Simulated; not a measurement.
# C4H8ClHfNO: a spread of methods and bases, part 2 of 2

Gaussian basis; the settings change from run to run. The steps go on from the part before.

## 9. revPBE/ANO-RCC-VTZP

in.yaml

```yaml
crystal:
  periodic: [false, false, false]
  atoms:
    - {symbol: C, position_ang: [0.279418, 2.440320, 2.608011]}
    - {symbol: C, position_ang: [0.205876, 1.990794, 1.481371]}
    - {symbol: Hf, position_ang: [0.029842, 1.227319, -0.570448]}
    - {symbol: O, position_ang: [1.627742, 1.563499, -1.553262]}
    - {symbol: Cl, position_ang: [-1.952226, 2.076635, -1.562544]}
    - {symbol: N, position_ang: [-0.127793, -0.756164, -0.365265]}
    - {symbol: C, position_ang: [0.706474, -1.845373, -0.802539]}
    - {symbol: C, position_ang: [-1.309832, -1.186223, 0.350729]}
    - {symbol: H, position_ang: [0.343828, 2.835415, 3.597074]}
    - {symbol: H, position_ang: [2.309472, 1.974873, -2.075591]}
    - {symbol: H, position_ang: [1.580486, -1.467019, -1.335528]}
    - {symbol: H, position_ang: [0.161956, -2.521518, -1.475978]}
    - {symbol: H, position_ang: [1.059608, -2.442250, 0.049339]}
    - {symbol: H, position_ang: [-1.953559, -1.819593, -0.273661]}
    - {symbol: H, position_ang: [-1.914037, -0.326467, 0.669656]}
    - {symbol: H, position_ang: [-1.047264, -1.744249, 1.258648]}
basis:
  gaussian: {orbitals: ANO-RCC-VTZP}
hamiltonian: {xc: {name: revPBE}}
output: {forces: true}
```

Launch:

```console
dft run in.yaml --threads 2 --pin off --events-out ev --progress --plain --max-ram 22528MiB --backend cuda --devices 0, --max-vram 18GiB
```

Output, cut to the lines that bear on the results:

```text
Functional definition: revPBE
  name "revPBE"
  cite "Zhang & Yang, Phys. Rev. Lett. 80, 890 (1998) doi:10.1103/PhysRevLett.80.890"
  cite "Perdew, Burke & Ernzerhof, Phys. Rev. Lett. 77, 3865 (1996) doi:10.1103/PhysRevLett.77.3865"
[...]
3029 factors; their error is unknown
[...]
mean field -430748.37770040 eV, -15829.7109087529 hartree, gradient 6.2e-5 eV, S^2 0.000000; 0 other end points of the search recorded, 0 dependent functions left out
[...]
reference -430748.37781995 eV, -15829.7109131461 hartree; 68, 68 occupied and 362, 362 virtual orbitals, 3029 factors
Total energy: -430748.37781995 eV, -15829.7109131461 hartree
Relativity: scalar
Atom 0 at     0.279418     2.440320     2.608011 Å, force     0.074554     0.400732     1.003058 eV/Å
Atom 1 at     0.205876     1.990794     1.481371 Å, force    -0.078570    -0.529501    -1.354211 eV/Å
[...]
Atom 6 at     0.706474    -1.845373    -0.802539 Å, force     0.234657    -0.205610    -0.129312 eV/Å
Atom 7 at    -1.309832    -1.186223     0.350729 Å, force    -0.317599    -0.059769     0.182058 eV/Å
Atom 8 at     0.343828     2.835415     3.597074 Å, force     0.012049     0.087338     0.212877 eV/Å
Atom 9 at     2.309472     1.974873    -2.075591 Å, force     0.306443     0.223160    -0.251630 eV/Å
Atom 10 at     1.580486    -1.467019    -1.335528 Å, force     0.187794     0.050085    -0.112611 eV/Å
Atom 11 at     0.161956    -2.521518    -1.475978 Å, force    -0.105397    -0.170176    -0.155323 eV/Å
Atom 12 at     1.059608    -2.442250     0.049339 Å, force     0.090254    -0.151263     0.178790 eV/Å
Atom 13 at    -1.953559    -1.819593    -0.273661 Å, force    -0.158507    -0.153950    -0.127052 eV/Å
Atom 14 at    -1.914037    -0.326467     0.669656 Å, force    -0.121464     0.128534     0.069417 eV/Å
Atom 15 at    -1.047264    -1.744249     1.258648 Å, force     0.041529    -0.134328     0.207294 eV/Å
Dipole moment:     0.422746    -0.367467    -0.044782 e Å
```

Wall time 14 s (1 × H100 (card shared with other runs) with 2 threads of AMD EPYC 7R13, shared host); peak host memory 1.5 GiB.

Largest force 1.456 eV/Å, dipole 2.70 D.

## 10. PBEsol/x2c-TZVPPall

This run has charge +1, multiplicity 2, restricted open-shell orbitals, atoms shaken by 0.03 Å, D4 dispersion, high accuracy.

in.yaml

```yaml
crystal:
  periodic: [false, false, false]
  atoms:
    - {symbol: C, position_ang: [0.251862, 2.415696, 2.614475]}
    - {symbol: C, position_ang: [0.249955, 2.054797, 1.474546]}
    - {symbol: Hf, position_ang: [0.008878, 1.220425, -0.550659]}
    - {symbol: O, position_ang: [1.653404, 1.561360, -1.542784]}
    - {symbol: Cl, position_ang: [-1.963230, 2.078624, -1.596208]}
    - {symbol: N, position_ang: [-0.126275, -0.742036, -0.356614]}
    - {symbol: C, position_ang: [0.716610, -1.848694, -0.824547]}
    - {symbol: C, position_ang: [-1.316631, -1.180746, 0.356878]}
    - {symbol: H, position_ang: [0.326844, 2.891353, 3.657811]}
    - {symbol: H, position_ang: [2.308860, 1.978602, -2.102063]}
    - {symbol: H, position_ang: [1.594196, -1.554984, -1.364381]}
    - {symbol: H, position_ang: [0.114581, -2.580305, -1.507693]}
    - {symbol: H, position_ang: [1.050609, -2.461955, 0.094815]}
    - {symbol: H, position_ang: [-1.928746, -1.797989, -0.264831]}
    - {symbol: H, position_ang: [-1.927184, -0.368896, 0.630578]}
    - {symbol: H, position_ang: [-1.053154, -1.746310, 1.240256]}
basis:
  gaussian: {orbitals: x2c-TZVPPall}
total_charge: 1
magnetization: {spin_polarized: false, initial_magnetization: 1}
hamiltonian: {xc: {name: PBEsol}, dispersion: d4}
accuracy: high
```

The command is unchanged.

Output, cut to the lines that bear on the results:

```text
Functional definition: PBEsol
  name "PBEsol"
  cite "Perdew et al., Phys. Rev. Lett. 100, 136406 (2008) doi:10.1103/PhysRevLett.100.136406"
  cite "Perdew, Burke & Ernzerhof, Phys. Rev. Lett. 77, 3865 (1996) doi:10.1103/PhysRevLett.77.3865"
  parent pbesol
[...]
7464 factors; integrals over basis functions are off by at most 2.0e-7 eV
[...]
mean field -430539.44368939 eV, -15822.0327254687 hartree, gradient 8.1e-8 eV, S^2 0.750000; 6 other end points of the search recorded, 0 dependent functions left out
reference -430539.44369675 eV, -15822.0327257392 hartree; 68, 67 occupied and 369, 370 virtual orbitals, 7464 factors
Total energy: -430539.58736806 eV, -15822.0380055626 hartree
Relativity: scalar
```

It took 28 s on 1 × H100 (card shared with other runs) with 2 threads of AMD EPYC 7R13, shared host; peak host memory 1.9 GiB.

## 11. The runs in one table

```csv
level,charge,multiplicity,geometry,functions,energy (eV),time
B97M-V/ANO-RCC-VTZP,1,2,relaxed,430,-430655.987,3.3 min
B3LYP/def2-mTZVP,1,2,"scaled, point charge",201,-21641.543,33 s
PBEsol/def2-TZVPP,0,1,shaken,396,-21573.442,2.8 s
PBEsol/def2-SVPD,0,1,relaxed,249,-21610.404,9.5 s
PBE0/def2-TZVP,0,1,relaxed,311,-21638.502,3.1 s
B3LYP5/def2-mTZVPP,1,2,shaken,227,-21632.111,40 s
r2SCAN/def2-mTZVP,1,2,shaken,201,-21629.004,86 s
revPBE/ANO-RCC-VTZP,0,1,relaxed,430,-430748.378,14 s
PBEsol/x2c-TZVPPall,1,2,shaken,437,-430539.587,28 s
```

## 12. Summary of results

The summary covers parts 1 to 2.

| quantity | value |
| --- | --- |
| runs | 9 |
| quickest | PBEsol/def2-TZVPP, 2.8 s |
| slowest | B97M-V/ANO-RCC-VTZP, 3.3 min |
| spread of total energies, same state and geometry | 409138.0 eV |
| dipole, same state and geometry | 2.67 to 2.84 D |

B97M-V/ANO-RCC-VTZP took 71 times as long as PBEsol/def2-TZVPP. The jobs differ in tasks and options as well as level. The totals spread over 409138 eV; they can't be compared across methods or bases. Some of these runs are scalar-relativistic and others not, which shifts the totals of all-electron atoms past neon by eV; core potentials, where a basis has them, take the core out of the total altogether. At the PBE0-D4/def2-TZVP geometry and in the same state, runs without warnings or point charges leave forces up to 2.31 eV/Å (PBEsol/def2-SVPD). At that geometry and state the dipole changes by 6 % between the lowest and highest value.
